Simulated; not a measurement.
# LiCNO: energy over the lattice constants a and c, part 2 of 4

A grid of calculations on LiCNO (R3m, No. 160; 4 atoms in the cell), to see where the energy is lowest and how it rises around there.

DFT LDA, scalar-relativistic, plane waves, PAW. The steps go on from the part before.

## Step 4: Full relaxation

File input.yaml:

```yaml
crystal:
  lattice:
    - [1.5664827053, 0.9044092116, 4.6866480766]
    - [-1.5664827053, 0.9044092116, 4.6866480766]
    - [0.0, -1.8088184232, 4.6866480766]
  atoms:
    - { symbol: Li, position: [0.0048030538, 0.0048030538, 0.0048030538] }
    - { symbol: C, position: [0.4977077308, 0.4977077308, 0.4977077308] }
    - { symbol: "N", position: [0.413598737, 0.413598737, 0.413598737] }
    - { symbol: O, position: [0.5838904784, 0.5838904784, 0.5838904784] }
basis:
  ecutwfc: 520.0
kpoints:
  mp_grid: { grid: [9, 9, 9] }
hamiltonian:
  xc: lda
scf:
  occupations: { method: gaussian, width: 0.02 }
output:
  forces: true
  stress: true
  eigenvalues: true
  write_density: true
  write_potential: true
  elf: true
  volumetric_format: npy
relax:
  adjacent_minimum: "off"
  f_tol: 0.005
  max_steps: 80
  cell: { stress_tol: 0.05 }
```

The run is started by

```sh
> dft run input.yaml --threads 1 --pin off --max-ram 2048MiB --backend cpu --events-out ev --progress --plain --runs-dir out
```

What it wrote:

```text
Warning: RAYON_NUM_THREADS=1 ignored (pool sized by the plan → 1); use --threads N
basis.fft_grid_basis auto: the FFT boxes are laid along the combinations [[1, -1, 0], [0, 1, 0], [0, -1, 1]] of the cell's own vectors, 3.133, 5.024 and 3.133 Å long. The dense box has 24×40×24 points. Along the cell's own vectors, as sized, it would have 40×40×40, 2.78 times as many. Of the 6 symmetry operations that the crystal satisfies within crystal.symmetry.tolerance (time reversal apart; of a slab, those that keep its plane) the dense box along the cell's own vectors carries 6, and the one as laid loses 4 of those. basis.fft_grid_basis: typed keeps the cell's own vectors: state it where this run's energies or levels are differenced outside the engine with another run's, or held beside a run that keeps those vectors. Those combinations have planes normal to reciprocal vector 3, as the cell's own vectors have. Each planar average written beside output.write_density, output.write_potential has a row for each plane of the box: 24. The volumetric files lie along those combinations, not along the cell's own vectors: a cube or XSF file states them, and fields.json those of NumPy files.
Engine: dft, x86_64-unknown-linux-gnu
Pseudopotentials: kind: paw
Pseudopotential: Li, paw, valence charge 3, recommended cutoff 420 eV (normal), Li.paw
Pseudopotential: C, paw, valence charge 4, recommended cutoff 420 eV (normal), C.paw
Pseudopotential: N, paw, valence charge 5, recommended cutoff 420 eV (normal), N.paw
Pseudopotential: O, paw, valence charge 6, recommended cutoff 420 eV (normal), O.paw
Functional definition: SPW92
  exchange = slater_x
  correlation = pw_c
Crystal: 4 atoms, lattice volume = 39.839 Å³
Basis set: ecut = 520 eV, 1073 PW (Γ), FFT grids on a1−a2, a2, −a2+a3
Bands: 13, of which v1, the nominal top of the filled ones, is band 9 counted from 1 (8 counted from 0)
Symmetry: 6 space group operations
Space group: R3m (ITA 160), of the structure as read, at distance tolerance 3.4e-5 Å
k-points: 85 of 729 (time reversal used)
Non-local potential: Li, projectors of the file, l = 0: 3, l = 1: 2, l = 2: 1
Non-local potential: C, projectors of the file, l = 0: 2, l = 1: 2, l = 2: 1
Non-local potential: N, projectors of the file, l = 0: 2, l = 1: 2, l = 2: 1
Non-local potential: O, projectors of the file, l = 0: 2, l = 1: 2, l = 2: 1
PAW form: soft (Blöchl's): semilocal exchange-correlation on the pseudo side does not see the compensation charge
PAW frozen core: C, regenerated for the run's functional, and the local potential with it (the file was generated under x = pbe(κ = 0.804, μ = 0.2195149727645171), c = pbe(β = 0.06672455060314922))
PAW frozen core: N, regenerated for the run's functional, and the local potential with it (the file was generated under x = pbe(κ = 0.804, μ = 0.2195149727645171), c = pbe(β = 0.06672455060314922))
PAW frozen core: O, regenerated for the run's functional, and the local potential with it (the file was generated under x = pbe(κ = 0.804, μ = 0.2195149727645171), c = pbe(β = 0.06672455060314922))
PAW one-centre angular grid: Li, 110 points (default); XC on 64 Gauss nodes
PAW one-centre angular grid: C, 110 points (default); XC on 64 Gauss nodes
PAW one-centre angular grid: N, 110 points (default); XC on 64 Gauss nodes
PAW one-centre angular grid: O, 110 points (default); XC on 64 Gauss nodes
Initial density: superposition of atomic densities (neutral atoms: chi_scale 0, normalization atom), corrected by the library's trained network
Initial wavefunctions: pseudopotential atomic-orbital guess
Functional: x = slater, c = lda
SCF iter   1: F=—  HF=-1375.155112 eV  |F-HF|=—  |Δ(HF+E_count)|=         —  Δρ=1.17e-2  dr2=5.20e-2  ethr=1.77e-3  ⟨swp⟩=6.4  Hψ=6382  notcnv=0
preconditioner: auto → none  [insulator: Δε(μ)=4.487 eV  Ē_g=15.623 eV  σ=0.020 eV  W_gap=1.00  n_scr=8 (ndim 8)  ℏωp=23.5 eV  f_vac=0.001  D(μ)=0.00/eV (n_scr^D=0)  ε∞_Penn≈3.3]
SCF iter   2: F=—  HF=-1375.136433 eV  |F-HF|=—  |Δ(HF+E_count)|=   1.87e-2  Δρ=3.60e-3  dr2=2.83e-3  ethr=2.89e-4  ⟨swp⟩=3.0  Hψ=2878  notcnv=0
SCF iter   3: F=—  HF=-1375.134816 eV  |F-HF|=—  |Δ(HF+E_count)|=   1.62e-3  Δρ=8.79e-4  dr2=1.48e-4  ethr=1.57e-5  ⟨swp⟩=2.0  Hψ=2194  notcnv=0
SCF iter   4: F=—  HF=-1375.134747 eV  |F-HF|=—  |Δ(HF+E_count)|=   6.91e-5  Δρ=9.02e-5  dr2=1.11e-6  ethr=8.23e-7  ⟨swp⟩=2.8  Hψ=1574  notcnv=0
SCF iter   5: F=—  HF=-1375.134746 eV  |F-HF|=—  |Δ(HF+E_count)|=   1.21e-6  Δρ=1.52e-5  dr2=6.64e-8  ethr=6.15e-9  ⟨swp⟩=2.5  Hψ=1805  notcnv=0
SCF iter   6: F=-1375.134746 eV  HF=-1375.134746 eV  |F-HF|=2.79e-10  |Δ(HF+E_count)|=   6.72e-9  Δρ=2.37e-6  dr2=8.84e-10  ethr=3.69e-10  ⟨swp⟩=6.1  Hψ=6450  notcnv=0
SCF 1 converged in 6 iterations: F = -1375.134746 eV  dr2 = 8.84e-10
relax step   1: F+E_penalty+E_count = -1375.13474580 eV  Δ(F+E_penalty+E_count) = +0.000e0 eV  max|allowed force component| = 3.785e-2 eV/Å  Δτ_max = 0.0000 Å  P = -0.007 GPa  Ω = 39.839 Å³  (6 SCF iters, dr2 threshold 1.00e-7 eV, accepted)
Crystal: 4 atoms, lattice volume = 39.795 Å³
Initial density: handed on by an earlier stage of this run
Initial wavefunctions: those handed on with the density
iter 1 solved again at ethr=2.62e-8 eV; its pass at ethr=3.10e-3 eV (dr2=4.71e-6 eV) is discarded
SCF iter   1: F=—  HF=-1375.134791 eV  |F-HF|=—  |Δ(HF+E_count)|=         —  Δρ=1.40e-4  dr2=3.86e-6  ethr=2.62e-8  ⟨swp⟩=2.1  Hψ=6842  notcnv=0
preconditioner: auto → none  [insulator: Δε(μ)=4.623 eV  Ē_g=15.691 eV  σ=0.020 eV  W_gap=1.00  n_scr=8 (ndim 8)  ℏωp=23.5 eV  f_vac=0.000  D(μ)=0.00/eV (n_scr^D=0)  ε∞_Penn≈3.3]
SCF iter   2: F=—  HF=-1375.134790 eV  |F-HF|=—  |Δ(HF+E_count)|=   9.72e-7  Δρ=6.08e-5  dr2=5.92e-7  ethr=2.14e-8  ⟨swp⟩=2.1  Hψ=1676  notcnv=0
iter 3 did not close the SCF: its close was put off for the readings that it lacked (scf_convergence_deferred on its scf_iter line)
SCF iter   3: F=-1375.134790 eV  HF=-1375.134790 eV  |F-HF|=2.57e-10  |Δ(HF+E_count)|=   7.43e-8  Δρ=7.71e-6  dr2=8.11e-9  ethr=3.29e-9  ⟨swp⟩=2.0  Hψ=1860  notcnv=0
iter 4 did not close the SCF: its close was put off for the readings that it lacked (scf_convergence_deferred on its scf_iter line)
SCF iter   4: F=-1375.134790 eV  HF=-1375.134790 eV  |F-HF|=2.34e-11  |Δ(HF+E_count)|=   1.03e-9  Δρ=1.11e-6  dr2=1.61e-10  ethr=4.51e-11  ⟨swp⟩=2.9  Hψ=1844  notcnv=0
iter 5 did not close the SCF: its close was put off for the readings that it lacked (scf_convergence_deferred on its scf_iter line)
SCF iter   5: F=-1375.134790 eV  HF=-1375.134790 eV  |F-HF|=1.14e-12  |Δ(HF+E_count)|=  1.23e-11  Δρ=1.94e-7  dr2=5.02e-12  ethr=1.00e-12  ⟨swp⟩=2.8  Hψ=1777  notcnv=0
SCF iter   6: F=-1375.134790 eV  HF=-1375.134790 eV  |F-HF|=2.27e-13  |Δ(HF+E_count)|=  6.82e-13  Δρ=1.84e-8  dr2=7.66e-14  ethr=1.00e-12  ⟨swp⟩=4.0  Hψ=4567  notcnv=0
SCF 2 converged in 6 iterations: F = -1375.134790 eV  dr2 = 7.66e-14
relax step   2: F+E_penalty+E_count = -1375.13479009 eV  Δ(F+E_penalty+E_count) = -4.428e-5 eV  max|allowed force component| = 1.841e-2 eV/Å  Δτ_max = 0.0008 Å  P = -0.035 GPa  Ω = 39.795 Å³  energy of the carried Pulay correction = +6.010e-6 eV  (6 SCF iters, accepted)
Crystal: 4 atoms, lattice volume = 39.724 Å³
Basis set: ecut = 520 eV, 1061 PW (Γ), FFT grids on a1−a2, a2, −a2+a3
iter 1 solved again at ethr=1.52e-7 eV; its pass at ethr=3.10e-3 eV (dr2=2.74e-5 eV) is discarded
SCF iter   1: F=—  HF=-1375.134836 eV  |F-HF|=—  |Δ(HF+E_count)|=         —  Δρ=3.39e-4  dr2=2.54e-5  ethr=1.52e-7  ⟨swp⟩=2.6  Hψ=6551  notcnv=0
preconditioner: auto → none  [insulator: Δε(μ)=4.624 eV  Ē_g=15.698 eV  σ=0.020 eV  W_gap=1.00  n_scr=8 (ndim 8)  ℏωp=23.6 eV  f_vac=0.000  D(μ)=0.00/eV (n_scr^D=0)  ε∞_Penn≈3.3]
SCF iter   2: F=—  HF=-1375.134829 eV  |F-HF|=—  |Δ(HF+E_count)|=   6.65e-6  Δρ=1.46e-4  dr2=3.11e-6  ethr=1.41e-7  ⟨swp⟩=2.0  Hψ=1684  notcnv=0
SCF iter   3: F=—  HF=-1375.134828 eV  |F-HF|=—  |Δ(HF+E_count)|=   1.25e-6  Δρ=2.46e-5  dr2=6.48e-8  ethr=1.73e-8  ⟨swp⟩=2.0  Hψ=1870  notcnv=0
iter 4 did not close the SCF: its close was put off for the readings that it lacked (scf_convergence_deferred on its scf_iter line)
SCF iter   4: F=-1375.134828 eV  HF=-1375.134828 eV  |F-HF|=4.82e-11  |Δ(HF+E_count)|=   7.63e-9  Δρ=3.45e-6  dr2=1.15e-9  ethr=3.60e-10  ⟨swp⟩=2.0  Hψ=1275  notcnv=0
iter 5 did not close the SCF: its close was put off for the readings that it lacked (scf_convergence_deferred on its scf_iter line)
SCF iter   5: F=-1375.134828 eV  HF=-1375.134828 eV  |F-HF|=1.80e-11  |Δ(HF+E_count)|=  8.78e-11  Δρ=4.41e-7  dr2=4.06e-11  ethr=6.42e-12  ⟨swp⟩=2.1  Hψ=1794  notcnv=0
SCF iter   6: F=-1375.134828 eV  HF=-1375.134828 eV  |F-HF|=6.82e-13  |Δ(HF+E_count)|=  6.82e-13  Δρ=7.30e-8  dr2=1.08e-12  ethr=1.00e-12  ⟨swp⟩=5.0  Hψ=5136  notcnv=0
SCF 3 converged in 6 iterations: F = -1375.134828 eV  dr2 = 1.08e-12
relax step   3: F+E_penalty+E_count = -1375.13482804 eV  Δ(F+E_penalty+E_count) = -3.796e-5 eV  max|allowed force component| = 1.797e-2 eV/Å  Δτ_max = 0.0022 Å  P = +0.013 GPa  Ω = 39.724 Å³  energy of the carried Pulay correction = +1.598e-5 eV  (6 SCF iters, accepted)
Crystal: 4 atoms, lattice volume = 39.723 Å³
iter 1 solved again at ethr=3.16e-8 eV; its pass at ethr=3.10e-3 eV (dr2=5.70e-6 eV) is discarded
SCF iter   1: F=—  HF=-1375.134834 eV  |F-HF|=—  |Δ(HF+E_count)|=         —  Δρ=1.08e-4  dr2=5.48e-6  ethr=3.16e-8  ⟨swp⟩=1.3  Hψ=5982  notcnv=0
preconditioner: auto → none  [insulator: Δε(μ)=4.622 eV  Ē_g=15.697 eV  σ=0.020 eV  W_gap=1.00  n_scr=8 (ndim 8)  ℏωp=23.6 eV  f_vac=0.000  D(μ)=0.00/eV (n_scr^D=0)  ε∞_Penn≈3.3]
SCF iter   2: F=—  HF=-1375.134833 eV  |F-HF|=—  |Δ(HF+E_count)|=   1.24e-6  Δρ=2.97e-5  dr2=3.21e-7  ethr=3.04e-8  ⟨swp⟩=1.0  Hψ=1105  notcnv=0
SCF iter   3: F=—  HF=-1375.134832 eV  |F-HF|=—  |Δ(HF+E_count)|=   9.25e-8  Δρ=9.86e-6  dr2=2.10e-8  ethr=1.78e-9  ⟨swp⟩=2.1  Hψ=1221  notcnv=0
iter 4 did not close the SCF: its close was put off for the readings that it lacked (scf_convergence_deferred on its scf_iter line)
SCF iter   4: F=-1375.134832 eV  HF=-1375.134832 eV  |F-HF|=2.56e-10  |Δ(HF+E_count)|=   2.84e-9  Δρ=1.93e-6  dr2=6.17e-10  ethr=1.17e-10  ⟨swp⟩=2.4  Hψ=1570  notcnv=0
iter 5 did not close the SCF: its close was put off for the readings that it lacked (scf_convergence_deferred on its scf_iter line)
SCF iter   5: F=-1375.134832 eV  HF=-1375.134832 eV  |F-HF|=1.14e-11  |Δ(HF+E_count)|=  1.13e-10  Δρ=2.93e-7  dr2=1.67e-11  ethr=3.43e-12  ⟨swp⟩=2.6  Hψ=1824  notcnv=0
SCF iter   6: F=-1375.134832 eV  HF=-1375.134832 eV  |F-HF|=2.27e-13  |Δ(HF+E_count)|=  4.77e-12  Δρ=7.89e-8  dr2=9.27e-13  ethr=1.00e-12  ⟨swp⟩=5.0  Hψ=5117  notcnv=0
SCF 4 converged in 6 iterations: F = -1375.134832 eV  dr2 = 9.27e-13
relax step   4: F+E_penalty+E_count = -1375.13483246 eV  Δ(F+E_penalty+E_count) = -4.411e-6 eV  max|allowed force component| = 6.842e-3 eV/Å  Δτ_max = 0.0005 Å  P = +0.010 GPa  Ω = 39.723 Å³  energy of the carried Pulay correction = +1.610e-5 eV  (6 SCF iters, accepted)
Crystal: 4 atoms, lattice volume = 39.732 Å³
iter 1 solved again at ethr=8.78e-8 eV; its pass at ethr=3.10e-3 eV (dr2=1.58e-5 eV) is discarded
SCF iter   1: F=—  HF=-1375.134836 eV  |F-HF|=—  |Δ(HF+E_count)|=         —  Δρ=1.72e-4  dr2=1.48e-5  ethr=8.78e-8  ⟨swp⟩=1.2  Hψ=5970  notcnv=0
preconditioner: auto → none  [insulator: Δε(μ)=4.621 eV  Ē_g=15.697 eV  σ=0.020 eV  W_gap=1.00  n_scr=8 (ndim 8)  ℏωp=23.6 eV  f_vac=0.000  D(μ)=0.00/eV (n_scr^D=0)  ε∞_Penn≈3.3]
SCF iter   2: F=—  HF=-1375.134834 eV  |F-HF|=—  |Δ(HF+E_count)|=   2.42e-6  Δρ=5.06e-5  dr2=9.87e-7  ethr=8.20e-8  ⟨swp⟩=1.0  Hψ=1105  notcnv=0
SCF iter   3: F=—  HF=-1375.134834 eV  |F-HF|=—  |Δ(HF+E_count)|=   1.94e-7  Δρ=1.70e-5  dr2=6.76e-8  ethr=5.48e-9  ⟨swp⟩=1.5  Hψ=1145  notcnv=0
iter 4 did not close the SCF: its close was put off for the readings that it lacked (scf_convergence_deferred on its scf_iter line)
SCF iter   4: F=-1375.134834 eV  HF=-1375.134834 eV  |F-HF|=2.10e-9  |Δ(HF+E_count)|=   1.41e-8  Δρ=3.07e-6  dr2=2.70e-9  ethr=3.76e-10  ⟨swp⟩=2.6  Hψ=1652  notcnv=0
iter 5 did not close the SCF: its close was put off for the readings that it lacked (scf_convergence_deferred on its scf_iter line)
SCF iter   5: F=-1375.134834 eV  HF=-1375.134834 eV  |F-HF|=8.41e-11  |Δ(HF+E_count)|=  6.36e-10  Δρ=7.36e-7  dr2=1.18e-10  ethr=1.50e-11  ⟨swp⟩=2.4  Hψ=1765  notcnv=0
SCF iter   6: F=-1375.134834 eV  HF=-1375.134834 eV  |F-HF|=3.41e-12  |Δ(HF+E_count)|=  2.73e-11  Δρ=1.84e-7  dr2=5.74e-12  ethr=1.00e-12  ⟨swp⟩=5.0  Hψ=5283  notcnv=0
SCF 5 converged in 6 iterations: F = -1375.134834 eV  dr2 = 5.74e-12
relax step   5: F+E_penalty+E_count = -1375.13483375 eV  Δ(F+E_penalty+E_count) = -1.292e-6 eV  max|allowed force component| = 1.746e-3 eV/Å  Δτ_max = 0.0008 Å  P = +0.003 GPa  Ω = 39.732 Å³  energy of the carried Pulay correction = +1.493e-5 eV  (6 SCF iters, accepted)
Initial wavefunctions: pseudopotential atomic-orbital guess (no wavefunctions were taken with the density)
iter 1 solved again at ethr=1.99e-8 eV; its pass at ethr=3.10e-3 eV (dr2=3.58e-6 eV) is discarded
SCF iter   1: F=—  HF=-1375.134819 eV  |F-HF|=—  |Δ(HF+E_count)|=         —  Δρ=2.76e-6  dr2=2.80e-10  ethr=1.99e-8  ⟨swp⟩=3.1  Hψ=9535  notcnv=0
preconditioner: auto → none  [insulator: Δε(μ)=4.623 eV  Ē_g=15.697 eV  σ=0.020 eV  W_gap=1.00  n_scr=8 (ndim 8)  ℏωp=23.6 eV  f_vac=0.000  D(μ)=0.00/eV (n_scr^D=0)  ε∞_Penn≈3.3]
SCF iter   2: F=—  HF=-1375.134819 eV  |F-HF|=—  |Δ(HF+E_count)|=   3.70e-8  Δρ=1.50e-6  dr2=9.37e-11  ethr=1.55e-12  ⟨swp⟩=3.2  Hψ=2269  notcnv=0
iter 3 did not close the SCF: its close was put off for the readings that it lacked (scf_convergence_deferred on its scf_iter line)
SCF iter   3: F=-1375.134819 eV  HF=-1375.134819 eV  |F-HF|=6.59e-12  |Δ(HF+E_count)|=  9.19e-11  Δρ=2.72e-7  dr2=1.13e-11  ethr=1.00e-12  ⟨swp⟩=2.0  Hψ=1714  notcnv=0
iter 4 did not close the SCF: its close was put off for the readings that it lacked (scf_convergence_deferred on its scf_iter line)
SCF iter   4: F=-1375.134819 eV  HF=-1375.134819 eV  |F-HF|=9.09e-13  |Δ(HF+E_count)|=  9.09e-13  Δρ=8.90e-8  dr2=1.22e-12  ethr=1.00e-12  ⟨swp⟩=1.0  Hψ=1105  notcnv=0
iter 5 did not close the SCF: its close was put off for the readings that it lacked (scf_convergence_deferred on its scf_iter line)
SCF iter   5: F=-1375.134819 eV  HF=-1375.134819 eV  |F-HF|=4.55e-13  |Δ(HF+E_count)|=  4.55e-13  Δρ=3.93e-8  dr2=2.37e-13  ethr=1.00e-12  ⟨swp⟩=1.0  Hψ=1105  notcnv=0
iter 6 did not close the SCF: its close was put off for the readings that it lacked (scf_convergence_deferred on its scf_iter line)
SCF iter   6: F=-1375.134819 eV  HF=-1375.134819 eV  |F-HF|=2.27e-13  |Δ(HF+E_count)|=  2.27e-13  Δρ=9.50e-9  dr2=1.12e-14  ethr=1.00e-12  ⟨swp⟩=1.0  Hψ=1105  notcnv=0
SCF iter   7: F=-1375.134819 eV  HF=-1375.134819 eV  |F-HF|=0.00e0  |Δ(HF+E_count)|=  4.55e-13  Δρ=2.64e-9  dr2=8.46e-16  ethr=1.00e-12  ⟨swp⟩=3.0  Hψ=3733  notcnv=0
SCF 6 converged in 7 iterations: F = -1375.134819 eV  dr2 = 8.46e-16
relax step   6: F+E_penalty+E_count = -1375.13481936 eV  Δ(F+E_penalty+E_count) = +1.439e-5 eV  max|allowed force component| = 1.750e-3 eV/Å  Δτ_max = 0.0000 Å  P = +0.002 GPa  Ω = 39.732 Å³  stress off target by 4.83e-3 GPa  SCF on the basis re-selected at this cell (its energy is not comparable with the rows above)  (7 SCF iters)
basis re-selected at this cell: Δ(F+E_penalty+E_count) = +1.439e-5 eV, ΔP = -0.000 GPa vs the last step (what re-selecting the basis moved, of the pressure what is left beyond the Pulay correction that the steps carried, after the strain that the cell walked since its last selection, with what the two solves' SCF thresholds leave and, on support functions, any second-order correction that the steps lacked; it is no measure of the basis error at this ecutwfc). This SCF's stress stands 4.83e-3 GPa from its target on what of the cell is left free (relax.cell.stress_tol is 5.00e-2 GPa) and its largest allowed force component is 1.75e-3 eV/Å (relax.f_tol is 5.00e-3 eV/Å): within both
SCF converged after 7 iterations
Free energy (F): -1375.134819 eV
Harris-Foulkes:  -1375.134819 eV  (|F-HF|=0.00e0)
Internal energy: -1375.134819 eV  (E = F + TS)
E sigma→0 (E₀):  -1375.134819 eV
Fermi energy:    4.755196 eV
--- Per-component energies (eV) ---
  E_band       = -160.492301
  E_kinetic    = 415.303392
  E_local      = -934.906239  (includes V_loc(G=0)·N_el)
  E_nonlocal   = 95.699468
  E_hartree    = 289.592404
  E_xc         = -187.266912
  E_vxc        = -238.411178  (∫ρ·V_xc dr)
  E_paw        = -376.790275  (= ΣΔE_a)
  E_vpaw       = -77.363242  (= ΣTr[D̂ρ^β])
  E_aug_tail   = 0.000690  (compensation charges beyond the density's cutoff)
  E_ewald      = -677.007144
  E_core_change = 0.239798  (= ΣΔE_core)
  E_smearing   = -0.000000  (= −TS)
  E_closure    = 0.000000  (closes the sum)
  Σ components = -1375.134819   (vs F -1375.134819, Δ=0.00e0)
--- Forces (eV/Å), atoms counted from 1 ---
  atom   1  Li     0.00000000     0.00000000     0.00015403
  atom   2  C      0.00000000     0.00000000    -0.00175005
  atom   3  N      0.00000000     0.00000000     0.00030590
  atom   4  O     -0.00000000    -0.00000000     0.00129058
  max |Σ_I F_I| component: 4.62e-7 eV/Å
--- Stress (GPa, compression-positive) ---
        0.004833       0.000000       0.000000
        0.000000       0.004833      -0.000000
        0.000000      -0.000000      -0.003385
  P = ⅓ Tr σ = 0.0021 GPa (0.021 kbar)
--- Band table (eV; the first three rows and the last of 85) ---
  k-point 0: bands = ["-39.4702", "-18.7933", "-13.9707", "-5.2318", "-1.5550", "-1.5550", "-1.0698", "2.2846", "2.2846", "7.0665", "10.4390", "10.4390", "11.9049"]
  k-point 1: bands = ["-39.4684", "-18.7581", "-13.9241", "-5.1731", "-1.8826", "-1.6053", "-1.0526", "1.9773", "2.1944", "7.5238", "10.1380", "10.4153", "12.3418"]
  k-point 2: bands = ["-39.4641", "-18.6676", "-13.8015", "-5.0182", "-2.6203", "-1.7296", "-1.0233", "1.3070", "1.9743", "8.4215", "9.5702", "10.3582", "13.3645"]
  k-point 84: bands = ["-39.4684", "-18.7415", "-14.0020", "-4.6446", "-1.9935", "-1.7311", "-1.6705", "2.1969", "2.3808", "7.7894", "9.8941", "10.1646", "13.2976"]
--- Relaxed structure (5 steps of the walk, 5 accepted, 1 SCFs on fresh bases) ---
  F+E_penalty+E_count = -1375.13481936 eV   max|allowed force component| = 1.750e-3 eV/Å   (the final SCF, on the basis selected at the relaxed cell)
  cell:  # Å, volume = 39.7315 Å³
    - [1.5644655743976439, 0.903244620516382, 4.686111717529389]
    - [-1.5644655743976439, 0.903244620516382, 4.686111717529389]
    - [1.3302601963740667e-33, -1.806489241032764, 4.686111717529389]
  atoms:
    - { symbol: Li, position: [0.00449352228184184, 0.00449352228184184, 0.00449352228184184] }
    - { symbol: C, position: [0.49779138203616674, 0.49779138203616674, 0.49779138203616674] }
    - { symbol: N, position: [0.41368178396258126, 0.41368178396258126, 0.41368178396258126] }
    - { symbol: O, position: [0.5840333117194105, 0.5840333117194105, 0.5840333117194105] }
```

It took 19 s on 1 thread of Intel Xeon 6975P-C (Granite Rapids), shared host; peak memory 0.45 GiB.

Step by step:

| step | E - E(step 1) (eV/cell) | largest force component (eV/Å) | pressure (GPa) | volume (Å³) |
| --- | --- | --- | --- | --- |
| 1 | 0.0000 | 0.0378 | -0.01 | 39.84 |
| 2 | 0.0000 | 0.0184 | -0.04 | 39.80 |
| 3 | -0.0001 | 0.0180 | 0.01 | 39.72 |
| 4 | -0.0001 | 0.0068 | 0.01 | 39.72 |
| 5 | -0.0001 | 0.0017 | 0.00 | 39.73 |
| 6 | -0.0001 | 0.0018 | 0.00 | 39.73 |

Step 1 is the start. Step 6 repeats the geometry before it on a plane-wave basis chosen anew for that cell, so its energy need not be comparable with the rows above.

Lengths and angles in the start's conventional setting:

|  | before | after | change |
| --- | --- | --- | --- |
| a (Å) | 3.133 | 3.129 | -0.1 % |
| b (Å) | 3.133 | 3.129 | -0.1 % |
| c (Å) | 14.060 | 14.058 | 0.0 % |
| volume (Å³/atom) | 9.96 | 9.93 | -0.3 % |
| shortest distance (Å) | 1.183 | 1.182 | 0.0 % |
| space group (0.01 Å) | R3m | R3m | same |

Forces and stress were held to the start's 6 operations: a distortion of lower symmetry was not tested.

Axes a, b and c in the maps are those of this run's conventional cell (a, b, c = 3.129, 3.129, 14.058 Å).

Density in a lattice plane of the grid's cell (edges 3.13 and 14.06 Å, at 0.000 of the third edge), which holds Li and C and N and O.

Values in e/Å³, 12 rows by 6 columns:
```
0.03 0.07 0.23 0.42 0.23 0.07
0.03 0.05 0.17 0.30 0.17 0.05
0.04 0.08 0.26 0.46 0.26 0.08
0.11 0.09 0.07 0.09 0.07 0.09
7.74 2.90 0.25 0.05 0.25 2.90
1.81 1.07 0.18 0.04 0.18 1.06
3.69 2.01 0.27 0.07 0.28 2.01
0.18 0.13 0.07 0.07 0.07 0.13
0.03 0.06 0.23 0.44 0.23 0.06
0.03 0.05 0.17 0.29 0.17 0.05
0.05 0.09 0.26 0.43 0.26 0.09
9.09 1.08 0.07 0.08 0.07 1.08
```
Columns run along the first of these edges and rows up along the second, over one cell in 6 and 12 even steps from the bottom left corner. Atoms in the plane (fractional): Li at (0.00, 0.00), C at (0.00, 0.50), N at (0.00, 0.41), O at (0.00, 0.58).

ELF in the same plane.

Ten even steps from ' ' (0.00) to '@' (0.99):
```
    ==**==  
    ==**==  
    ::==::  
    ==**==  
  ..++##++..
    --==--  
**==      ==
++%%++  ++%%
####--  --##
  ==--  --==
##%%==  ==%%
--%%**  **%%
%%##..  ..##
    ..--..  
    ++##++  
    ::==::  
    ==**==  
  ..++**++..
..  ++##++  
@@==      ==
```
Columns run along the first of these edges and rows up along the second, over one cell in 6 and 20 even steps from the bottom left corner. Atoms in the plane (fractional): Li at (0.00, 0.00), C at (0.00, 0.50), N at (0.00, 0.41), O at (0.00, 0.58).

Both are smooth fields of the valence electrons: close to the nuclei they are not physical.

Outside the cores ELF peaks at 0.90 beside N, off the lines to its neighbours, 0.7 Å from N; 0.90 on the N–Li line, 0.7 Å from N; 0.90 in the shell around N, 0.6 Å from N.

[end of part 2 of 4]
